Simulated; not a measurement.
# AlGaN2: energy landscapes

This session takes AlGaN2 and sets out to get the zone-centre phonons and freeze in mode 4 at growing amplitude.

Method: DFT r2SCAN, scalar-relativistic, plane waves, PAW.

2 further runs of the same task are left out: 2 set aside as unsound or not needed. Runs told in other sessions of the task aren't counted.

### 1 The starting structure

Symmetry: P-4m2, No. 115, tetragonal system. The conventional cell has a = 3.139 Å, b = 3.139 Å, c = 4.422 Å, α = 90.00°, β = 90.00°, γ = 90.00°. Al (site symmetry -4m2) has 4 N at 1.89 Å in its first shell of neighbours. Around Ga (site symmetry -4m2) lie 4 N at 1.95 Å. N (site symmetry 2mm) is surrounded by 2 Al at 1.89 Å and 2 Ga at 1.95 Å.

Coordinates:

```cif
data_structure
_symmetry_space_group_name_H-M 'P 1'
_symmetry_Int_Tables_number 1
_cell_length_a 3.1385
_cell_length_b 3.1385
_cell_length_c 8.8447
_cell_angle_alpha 90.000
_cell_angle_beta 90.000
_cell_angle_gamma 90.000
_cell_volume 87.12
loop_
_atom_site_label
_atom_site_type_symbol
_atom_site_fract_x
_atom_site_fract_y
_atom_site_fract_z
_atom_site_occupancy
Al1 Al 0.50000 0.50000 0.25000 1
Al2 Al 0.50000 0.50000 0.75000 1
Ga1 Ga 0.00000 0.00000 0.00000 1
Ga2 Ga 0.00000 0.00000 0.50000 1
N1 N 0.50000 0.00000 0.36954 1
N2 N 0.50000 0.00000 0.86954 1
N3 N 0.00000 0.50000 0.13046 1
N4 N 0.00000 0.50000 0.63046 1
```

It goes back to an entry of the Materials Project, which need not be the stable form.

It is built from the cell relaxed beforehand with the same method (10.89 Å³/atom).

### 2 Zero of energy

The cell is repeated 2 times, 8 atoms in all. Reference values: F = -10209.6159 eV; pressure 0.01 GPa; largest force 0.000 eV/Å; gap on the mesh 3.37 eV. It was computed beforehand with the settings of the runs below.

### 3 Harmonic modes of this cell

Input file input.yaml:

```yaml
crystal:
  lattice:
    - [3.1385264188, 0.0, 0.0]
    - [0.0, 3.1385264188, 0.0]
    - [0.0, 0.0, 8.8447134538]
  atoms:
    - { symbol: Al, position: [0.5, 0.5, 0.25] }
    - { symbol: Al, position: [0.5, 0.5, 0.75] }
    - { symbol: Ga, position: [0.0, 0.0, 0.0] }
    - { symbol: Ga, position: [0.0, 0.0, 0.5] }
    - { symbol: "N", position: [0.5, 0.0, 0.3695415852] }
    - { symbol: "N", position: [0.5, 0.0, 0.8695415852] }
    - { symbol: "N", position: [0.0, 0.5, 0.1304584148] }
    - { symbol: "N", position: [0.0, 0.5, 0.6304584148] }
basis:
  ecutwfc: 500
kpoints:
  mp_grid: { grid: [8, 8, 4] }
hamiltonian:
  xc: r2scan
scf:
  occupations: { method: gaussian, width: 0.05 }
output:
  eigenvalues: true
phonons:
  method: fd
  supercell: [1, 1, 1]
  amplitude: 0.02
  eigenvectors: true
  dielectric: false
```

On the command line:

```bash
> dft run input.yaml --threads 2 --pin off --max-ram 5120MiB --backend cpu --events-out ev --progress --plain --runs-dir out
```

What it wrote, cut to the lines that bear on the results:

```text
Warning: RAYON_NUM_THREADS=2 ignored (pool sized by the plan → 2); use --threads N
[...]
Pseudopotentials: kind: paw
Pseudopotential: Al, paw, valence charge 3, recommended cutoff 500 eV (meta_gga), Al.paw
Pseudopotential: Ga, paw, valence charge 13, recommended cutoff 500 eV (meta_gga), Ga.paw
Pseudopotential: N, paw, valence charge 5, recommended cutoff 500 eV (meta_gga), N.paw
Functional definition: r2SCAN
[...]
Crystal: 8 atoms, lattice volume = 87.124 Å³
Basis set: ecut = 500 eV, 2213 PW (Γ), exchange–correlation on 144×144×432 points (216 copies of the dense FFT grid, shifted against one another)
Bands: 34, of which v1, the nominal top of the filled ones, is band 26 counted from 1 (25 counted from 0)
Symmetry: 16 space group operations
k-points: 45 of 256 (time reversal used)
[...]
SCF iter   1: F=—  HF=-10209.413757 eV  |F-HF|=—  |Δ(HF+E_count)|=         —  Δρ=9.79e-3  dr2=4.94e-2  dr2_τ=4.99e-1  ethr=1.77e-3  ⟨swp⟩=6.7  Hψ=6871  notcnv=0  defer=5
[...]
Symmetry: 1 space group operations
[...]
SCF iter   6: F=-10209.612163 eV  HF=-10209.612163 eV  |F-HF|=2.36e-11  |Δ(HF+E_count)|=  1.66e-10  Δρ=3.61e-7  dr2=8.23e-11  dr2_τ=1.08e-11  ethr=1.00e-12  ⟨swp⟩=2.6  Hψ=16733  notcnv=0
[...]
SCF converged after 2 iterations
Free energy (F): -10209.615902 eV
[...]
E sigma→0 (E₀):  -10209.615902 eV
Fermi energy:    9.856709 eV
[...]
--- Forces (eV/Å), atoms counted from 1 ---
  atom   1  Al    -0.00000000     0.00000000     0.00000000
  atom   2  Al    -0.00000000     0.00000000    -0.00000000
  atom   3  Ga    -0.00000000     0.00000000    -0.00000000
  atom   4  Ga    -0.00000000     0.00000000    -0.00000000
  atom   5  N      0.00000000     0.00000000     0.00044771
  atom   6  N      0.00000000     0.00000000     0.00044771
  atom   7  N      0.00000000     0.00000000    -0.00044771
  atom   8  N      0.00000000     0.00000000    -0.00044771
[...]
--- Band table (eV; the first three rows and the last of 45) ---
[...]
--- Phonons: 4 displaced members + reference (amplitude 0.02 Å, Σ member SCF iterations 32) ---
  symmetry images taken by strict's conditions (phonons.symmetry_images: auto; settled by no image being taken that strict refuses)
  ASR residual: 5.273e-4 → 0.000e0 eV/Å²; symmetrization residual: 3.652e-4 eV/Å²
  largest component of a force at the reference: 4.5e-4 eV/Å
  ASR residual per site (eV/Å²): 5.27e-4 5.27e-4 4.30e-4 4.30e-4 5.15e-4 5.15e-4 5.15e-4 5.15e-4
  Γ frequencies (cm⁻¹): 0.00 0.00 0.00 158.55 158.55 232.91 238.82 238.82 263.52 263.52 357.52 446.29 583.27 583.27 585.23 585.23 628.10 675.41 675.41 675.79 675.79 708.68 742.22 822.61
  density of states and harmonic sums: on the 20×20×7 q-mesh, interpolated from the force constants of a 1×1×1 supercell (no non-analytic term)
  largest difference from the sums on the solved wave vectors: F 2.31e-1 eV, S 4.90e-4 and C_V 2.58e-4 eV/K
[...]
```

Wall time 80 s (2 threads of Intel Xeon 6975P-C (Granite Rapids), shared host); peak memory 1.1 GiB.

The modes, lowest first (cm⁻¹, without the LO–TO term): 1: 0, 2: 0, 3: 0, 4: 159, 5: 159, 6: 233, 7: 239, 8: 239, 9: 264, 10: 264, 11: 358, 12: 446, 13: 583, 14: 583, 15: 585, 16: 585, 17: 628, 18: 675, 19: 675, 20: 676, 21: 676, 22: 709, 23: 742, 24: 823. The cell doubles the primitive one, so its zone centre also holds the primitive cell's point q = (0, 0, 1/2). Three modes near zero are the rigid translations.

### 4 Setting up freezing in a mode

Mode 4 of the phonon run on this cell, counted from the lowest, is frozen in: each atom moves by x times its row below, so x is the largest displacement.

```
atom      ux      uy     uz
 Al1   0.096  -0.096  0.000
 Al2  -0.096   0.096  0.000
 Ga3  -0.707  -0.707  0.000
 Ga4   0.707   0.707  0.000
  N5   0.498   0.016  0.000
  N6  -0.498  -0.016  0.000
  N7  -0.016  -0.498  0.000
  N8   0.016   0.498  0.000
```

### 5 x = -0.200 Å

Input file input.yaml:

```yaml
crystal:
  lattice:
    - [3.1385264188, 0.0, 0.0]
    - [0.0, 3.1385264188, 0.0]
    - [0.0, 0.0, 8.8447134538]
  atoms:
    - { symbol: Al, position: [0.4938523762, 0.5061476238, 0.25] }
    - { symbol: Al, position: [0.5061476238, 0.4938523762, 0.75] }
    - { symbol: Ga, position: [0.0450597947, 0.0450597947, 0.0] }
    - { symbol: Ga, position: [-0.0450597947, -0.0450597947, 0.5] }
    - { symbol: "N", position: [0.4682762829, -0.0010302522, 0.3695415852] }
    - { symbol: "N", position: [0.5317237171, 0.0010302522, 0.8695415852] }
    - { symbol: "N", position: [0.0010302522, 0.5317237171, 0.1304584148] }
    - { symbol: "N", position: [-0.0010302522, 0.4682762829, 0.6304584148] }
basis:
  ecutwfc: 500
kpoints:
  mp_grid: { grid: [8, 8, 4] }
hamiltonian:
  xc: r2scan
scf:
  occupations: { method: gaussian, width: 0.05 }
output:
  forces: true
  stress: true
  eigenvalues: true
  write_density: true
  write_potential: true
  elf: true
  volumetric_format: npy
```

On the command line:

```bash
> dft run input.yaml --threads 2 --pin off --max-ram 5120MiB --backend cpu --events-out ev --progress --plain --runs-dir out
```

What it wrote, cut to the lines that bear on the results:

```text
Warning: RAYON_NUM_THREADS=2 ignored (pool sized by the plan → 2); use --threads N
[...]
Pseudopotentials: kind: paw
Pseudopotential: Al, paw, valence charge 3, recommended cutoff 500 eV (meta_gga), Al.paw
Pseudopotential: Ga, paw, valence charge 13, recommended cutoff 500 eV (meta_gga), Ga.paw
Pseudopotential: N, paw, valence charge 5, recommended cutoff 500 eV (meta_gga), N.paw
Functional definition: r2SCAN
[...]
Crystal: 8 atoms, lattice volume = 87.124 Å³
Basis set: ecut = 500 eV, 2213 PW (Γ), exchange–correlation on 96×96×288 points (64 copies of the dense FFT grid, shifted against one another)
Bands: 34, of which v1, the nominal top of the filled ones, is band 26 counted from 1 (25 counted from 0)
Symmetry: 4 space group operations
Space group: C2221 (ITA 20), of the structure as read, at distance tolerance 4.4e-5 Å
k-points: 63 of 256 (time reversal used)
[...]
SCF converged after 7 iterations
Free energy (F): -10209.331514 eV
[...]
E sigma→0 (E₀):  -10209.331514 eV
Fermi energy:    9.834649 eV
[...]
--- Forces (eV/Å), atoms counted from 1 ---
  atom   1  Al     0.04508072    -0.04508072     0.00000000
  atom   2  Al    -0.04508072     0.04508072     0.00000000
  atom   3  Ga    -0.89353051    -0.89353051     0.00000000
  atom   4  Ga     0.89353051     0.89353051     0.00000000
  atom   5  N      0.14486198     0.00311425     0.02960177
  atom   6  N     -0.14486198    -0.00311425     0.02960177
  atom   7  N     -0.00311425    -0.14486198    -0.02960177
  atom   8  N      0.00311425     0.14486198    -0.02960177
[...]
--- Stress (GPa, compression-positive) ---
       -0.526580      -0.224538      -0.000000
       -0.224538      -0.526580       0.000000
       -0.000000       0.000000       0.982124
  P = ⅓ Tr σ = -0.0237 GPa (-0.237 kbar)
--- Band table (eV; the first three rows and the last of 63) ---
[...]
```

Wall time 10 s (2 threads of Intel Xeon 6975P-C (Granite Rapids), shared host); peak memory 0.62 GiB.

The maps below are laid out on this run's own conventional cell (a, b, c = 4.439, 4.439, 8.845 Å).

Density in a lattice plane of the grid's cell (edges 4.44 and 8.84 Å, at 0.000 of the third edge), which holds Al and Ga.

Ten even steps from ' ' (0.04 e/Å³) to '@' (36.14 e/Å³):
```
....                    
                        
                        
                        
                        
                        
                        
                        
..                    ..
@@                  ..@@
..                    ..
                        
                        
                        
                        
                        
                        
                        
....                    
@@@@..                  
```
Columns run along the first of these edges and rows up along the second, over one cell in 12 and 20 even steps from the bottom left corner. Atoms in the plane (fractional): Al at (0.50, 0.25), Al at (0.50, 0.75), Ga at (0.05, 0.00), Ga at (0.95, 0.50).

ELF in the same plane.

Ten even steps from ' ' (0.01) to '@' (0.68):
```
    ::--::..    ::==--::
::::--****--..--##%%##--
..::==##%%++..++@@@@##==
    ::====    ..****==..
    ..::..      ..::..  
  ..==****..    ====::  
..==##@@@@++..++%%##==::
::--##%%##--..--****--::
  ::--==::    ..::--::  
  ..::..        ..::....
  ::--==::    ..::--::  
::--##%%##--..--****--::
..==##@@@@++..++%%##==::
  ..==****..    ====::  
    ..::..      ..::..  
    ::====    ..****==..
..::==##%%++..++@@@@##==
::::--****--..--##%%##--
    ::--::..    ::==--::
  ....::..        ..::..
```
Columns run along the first of these edges and rows up along the second, over one cell in 12 and 20 even steps from the bottom left corner. Atoms in the plane (fractional): Al at (0.50, 0.25), Al at (0.50, 0.75), Ga at (0.05, 0.00), Ga at (0.95, 0.50).

Both are smooth fields of the valence electrons: close to the nuclei they are not physical.

Maxima of ELF outside the ion cores: 0.89 on the N–Al line, 0.7 Å from N; 0.84 on the N–Ga line, 0.7 Å from N; 0.83 in the shell around N, 0.7 Å from N.

### 6 At x = 0.150 Å

Input file input.yaml:

```yaml
crystal:
  lattice:
    - [3.1385264188, 0.0, 0.0]
    - [0.0, 3.1385264188, 0.0]
    - [0.0, 0.0, 8.8447134538]
  atoms:
    - { symbol: Al, position: [0.5046107179, 0.4953892821, 0.25] }
    - { symbol: Al, position: [0.4953892821, 0.5046107179, 0.75] }
    - { symbol: Ga, position: [-0.0337948461, -0.0337948461, 0.0] }
    - { symbol: Ga, position: [0.0337948461, 0.0337948461, 0.5] }
    - { symbol: "N", position: [0.5237927878, 0.0007726892, 0.3695415852] }
    - { symbol: "N", position: [0.4762072122, -0.0007726892, 0.8695415852] }
    - { symbol: "N", position: [-0.0007726892, 0.4762072122, 0.1304584148] }
    - { symbol: "N", position: [0.0007726892, 0.5237927878, 0.6304584148] }
basis:
  ecutwfc: 500
kpoints:
  mp_grid: { grid: [8, 8, 4] }
hamiltonian:
  xc: r2scan
scf:
  occupations: { method: gaussian, width: 0.05 }
output:
  forces: true
  stress: true
  eigenvalues: true
```

On the command line:

```bash
> dft run input.yaml --threads 2 --pin off --max-ram 5120MiB --backend cpu --events-out ev --progress --plain --runs-dir out
```

What it wrote, cut to the lines that bear on the results:

```text
[...]
SCF converged after 7 iterations
Free energy (F): -10209.455682 eV
[...]
E sigma→0 (E₀):  -10209.455682 eV
Fermi energy:    9.844169 eV
[...]
--- Forces (eV/Å), atoms counted from 1 ---
  atom   1  Al    -0.03459577     0.03459577     0.00000000
  atom   2  Al     0.03459577    -0.03459577     0.00000000
  atom   3  Ga     0.67604204     0.67604204     0.00000000
  atom   4  Ga    -0.67604204    -0.67604204     0.00000000
  atom   5  N     -0.10370010    -0.00241746     0.01677293
  atom   6  N      0.10370010     0.00241746     0.01677293
  atom   7  N      0.00241746     0.10370010    -0.01677293
  atom   8  N     -0.00241746    -0.10370010    -0.01677293
[...]
--- Stress (GPa, compression-positive) ---
       -0.295402      -0.129085      -0.000000
       -0.129085      -0.295402       0.000000
       -0.000000       0.000000       0.556853
  P = ⅓ Tr σ = -0.0113 GPa (-0.113 kbar)
--- Band table (eV; the first three rows and the last of 63) ---
[...]
```

It took 8.6 s on 2 threads of Intel Xeon 6975P-C (Granite Rapids), shared host; peak memory 0.61 GiB.

### 7 Point x = -0.100 Å

Input file input.yaml:

```yaml
crystal:
  lattice:
    - [3.1385264188, 0.0, 0.0]
    - [0.0, 3.1385264188, 0.0]
    - [0.0, 0.0, 8.8447134538]
  atoms:
    - { symbol: Al, position: [0.4969261881, 0.5030738119, 0.25] }
    - { symbol: Al, position: [0.5030738119, 0.4969261881, 0.75] }
    - { symbol: Ga, position: [0.0225298974, 0.0225298974, 0.0] }
    - { symbol: Ga, position: [-0.0225298974, -0.0225298974, 0.5] }
    - { symbol: "N", position: [0.4841381415, -0.0005151261, 0.3695415852] }
    - { symbol: "N", position: [0.5158618585, 0.0005151261, 0.8695415852] }
    - { symbol: "N", position: [0.0005151261, 0.5158618585, 0.1304584148] }
    - { symbol: "N", position: [-0.0005151261, 0.4841381415, 0.6304584148] }
basis:
  ecutwfc: 500
kpoints:
  mp_grid: { grid: [8, 8, 4] }
hamiltonian:
  xc: r2scan
scf:
  occupations: { method: gaussian, width: 0.05 }
output:
  forces: true
  stress: true
  eigenvalues: true
```

On the command line:

```bash
> dft run input.yaml --threads 2 --pin off --max-ram 5120MiB --backend cpu --events-out ev --progress --plain --runs-dir out
```

What it wrote, cut to the lines that bear on the results:

```text
Warning: RAYON_NUM_THREADS=2 ignored (pool sized by the plan → 2); use --threads N
[...]
Pseudopotentials: kind: paw
Pseudopotential: Al, paw, valence charge 3, recommended cutoff 500 eV (meta_gga), Al.paw
Pseudopotential: Ga, paw, valence charge 13, recommended cutoff 500 eV (meta_gga), Ga.paw
Pseudopotential: N, paw, valence charge 5, recommended cutoff 500 eV (meta_gga), N.paw
Functional definition: r2SCAN
[...]
Crystal: 8 atoms, lattice volume = 87.124 Å³
Basis set: ecut = 500 eV, 2213 PW (Γ), exchange–correlation on 96×96×288 points (64 copies of the dense FFT grid, shifted against one another)
Bands: 34, of which v1, the nominal top of the filled ones, is band 26 counted from 1 (25 counted from 0)
Symmetry: 4 space group operations
Space group: C2221 (ITA 20), of the structure as read, at distance tolerance 4.4e-5 Å
k-points: 63 of 256 (time reversal used)
[...]
SCF converged after 7 iterations
Free energy (F): -10209.544630 eV
[...]
E sigma→0 (E₀):  -10209.544630 eV
Fermi energy:    9.851000 eV
[...]
--- Forces (eV/Å), atoms counted from 1 ---
  atom   1  Al     0.02344049    -0.02344049     0.00000000
  atom   2  Al    -0.02344049     0.02344049     0.00000000
  atom   3  Ga    -0.45353606    -0.45353606     0.00000000
  atom   4  Ga     0.45353606     0.45353606     0.00000000
  atom   5  N      0.06675274     0.00164216     0.00767332
  atom   6  N     -0.06675274    -0.00164216     0.00767332
  atom   7  N     -0.00164216    -0.06675274    -0.00767332
  atom   8  N      0.00164216     0.06675274    -0.00767332
[...]
--- Stress (GPa, compression-positive) ---
       -0.129549      -0.058275      -0.000000
       -0.058275      -0.129549       0.000000
       -0.000000       0.000000       0.253691
  P = ⅓ Tr σ = -0.0018 GPa (-0.018 kbar)
--- Band table (eV; the first three rows and the last of 63) ---
[...]
```

Wall time 8.4 s (2 threads of Intel Xeon 6975P-C (Granite Rapids), shared host); peak memory 0.61 GiB.

### 8 x = 0.050 Å

Input file input.yaml:

```yaml
crystal:
  lattice:
    - [3.1385264188, 0.0, 0.0]
    - [0.0, 3.1385264188, 0.0]
    - [0.0, 0.0, 8.8447134538]
  atoms:
    - { symbol: Al, position: [0.501536906, 0.498463094, 0.25] }
    - { symbol: Al, position: [0.498463094, 0.501536906, 0.75] }
    - { symbol: Ga, position: [-0.0112649487, -0.0112649487, 0.0] }
    - { symbol: Ga, position: [0.0112649487, 0.0112649487, 0.5] }
    - { symbol: "N", position: [0.5079309293, 0.0002575631, 0.3695415852] }
    - { symbol: "N", position: [0.4920690707, -0.0002575631, 0.8695415852] }
    - { symbol: "N", position: [-0.0002575631, 0.4920690707, 0.1304584148] }
    - { symbol: "N", position: [0.0002575631, 0.5079309293, 0.6304584148] }
basis:
  ecutwfc: 500
kpoints:
  mp_grid: { grid: [8, 8, 4] }
hamiltonian:
  xc: r2scan
scf:
  occupations: { method: gaussian, width: 0.05 }
output:
  forces: true
  stress: true
  eigenvalues: true
```

On the command line:

```bash
> dft run input.yaml --threads 2 --pin off --max-ram 5120MiB --backend cpu --events-out ev --progress --plain --runs-dir out
```

What it wrote, cut to the lines that bear on the results:

```text
[...]
SCF converged after 7 iterations
Free energy (F): -10209.598102 eV
[...]
E sigma→0 (E₀):  -10209.598102 eV
Fermi energy:    9.855155 eV
[...]
--- Forces (eV/Å), atoms counted from 1 ---
  atom   1  Al    -0.01183420     0.01183420     0.00000000
  atom   2  Al     0.01183420    -0.01183420     0.00000000
  atom   3  Ga     0.22762698     0.22762698     0.00000000
  atom   4  Ga    -0.22762698    -0.22762698     0.00000000
  atom   5  N     -0.03266294    -0.00082995     0.00223839
  atom   6  N      0.03266294     0.00082995     0.00223839
  atom   7  N      0.00082995     0.03266294    -0.00223839
  atom   8  N     -0.00082995    -0.03266294    -0.00223839
[...]
--- Stress (GPa, compression-positive) ---
       -0.029733      -0.014707      -0.000000
       -0.014707      -0.029733       0.000000
       -0.000000       0.000000       0.072046
  P = ⅓ Tr σ = 0.0042 GPa (0.042 kbar)
--- Band table (eV; the first three rows and the last of 63) ---
[...]
```

It took 8.7 s on 2 threads of Intel Xeon 6975P-C (Granite Rapids), shared host; peak memory 0.61 GiB.

### 9 At x = 0.175 Å

Input file input.yaml:

```yaml
crystal:
  lattice:
    - [3.1385264188, 0.0, 0.0]
    - [0.0, 3.1385264188, 0.0]
    - [0.0, 0.0, 8.8447134538]
  atoms:
    - { symbol: Al, position: [0.5053791708, 0.4946208292, 0.25] }
    - { symbol: Al, position: [0.4946208292, 0.5053791708, 0.75] }
    - { symbol: Ga, position: [-0.0394273204, -0.0394273204, 0.0] }
    - { symbol: Ga, position: [0.0394273204, 0.0394273204, 0.5] }
    - { symbol: "N", position: [0.5277582525, 0.0009014707, 0.3695415852] }
    - { symbol: "N", position: [0.4722417475, -0.0009014707, 0.8695415852] }
    - { symbol: "N", position: [-0.0009014707, 0.4722417475, 0.1304584148] }
    - { symbol: "N", position: [0.0009014707, 0.5277582525, 0.6304584148] }
basis:
  ecutwfc: 500
kpoints:
  mp_grid: { grid: [8, 8, 4] }
hamiltonian:
  xc: r2scan
scf:
  occupations: { method: gaussian, width: 0.05 }
output:
  forces: true
  stress: true
  eigenvalues: true
```

On the command line:

```bash
> dft run input.yaml --threads 2 --pin off --max-ram 5120MiB --backend cpu --events-out ev --progress --plain --runs-dir out
```

What it wrote, cut to the lines that bear on the results:

```text
Warning: RAYON_NUM_THREADS=2 ignored (pool sized by the plan → 2); use --threads N
[...]
Pseudopotentials: kind: paw
Pseudopotential: Al, paw, valence charge 3, recommended cutoff 500 eV (meta_gga), Al.paw
Pseudopotential: Ga, paw, valence charge 13, recommended cutoff 500 eV (meta_gga), Ga.paw
Pseudopotential: N, paw, valence charge 5, recommended cutoff 500 eV (meta_gga), N.paw
Functional definition: r2SCAN
[...]
Crystal: 8 atoms, lattice volume = 87.124 Å³
Basis set: ecut = 500 eV, 2213 PW (Γ), exchange–correlation on 96×96×288 points (64 copies of the dense FFT grid, shifted against one another)
Bands: 34, of which v1, the nominal top of the filled ones, is band 26 counted from 1 (25 counted from 0)
Symmetry: 4 space group operations
Space group: C2221 (ITA 20), of the structure as read, at distance tolerance 4.4e-5 Å
k-points: 63 of 256 (time reversal used)
[...]
SCF converged after 7 iterations
Free energy (F): -10209.397981 eV
[...]
E sigma→0 (E₀):  -10209.397981 eV
Fermi energy:    9.839743 eV
[...]
--- Forces (eV/Å), atoms counted from 1 ---
  atom   1  Al    -0.03993571     0.03993571     0.00000000
  atom   2  Al     0.03993571    -0.03993571     0.00000000
  atom   3  Ga     0.78551048     0.78551048     0.00000000
  atom   4  Ga    -0.78551048    -0.78551048     0.00000000
  atom   5  N     -0.12368282    -0.00277563     0.02271739
  atom   6  N      0.12368282     0.00277563     0.02271739
  atom   7  N      0.00277563     0.12368282    -0.02271739
  atom   8  N     -0.00277563    -0.12368282    -0.02271739
[...]
--- Stress (GPa, compression-positive) ---
       -0.402872      -0.173925      -0.000000
       -0.173925      -0.402872       0.000000
       -0.000000       0.000000       0.754171
  P = ⅓ Tr σ = -0.0172 GPa (-0.172 kbar)
--- Band table (eV; the first three rows and the last of 63) ---
[...]
```

Wall time 8.3 s (2 threads of Intel Xeon 6975P-C (Granite Rapids), shared host); peak memory 0.6 GiB.

(Continued in part 2 of 2.)
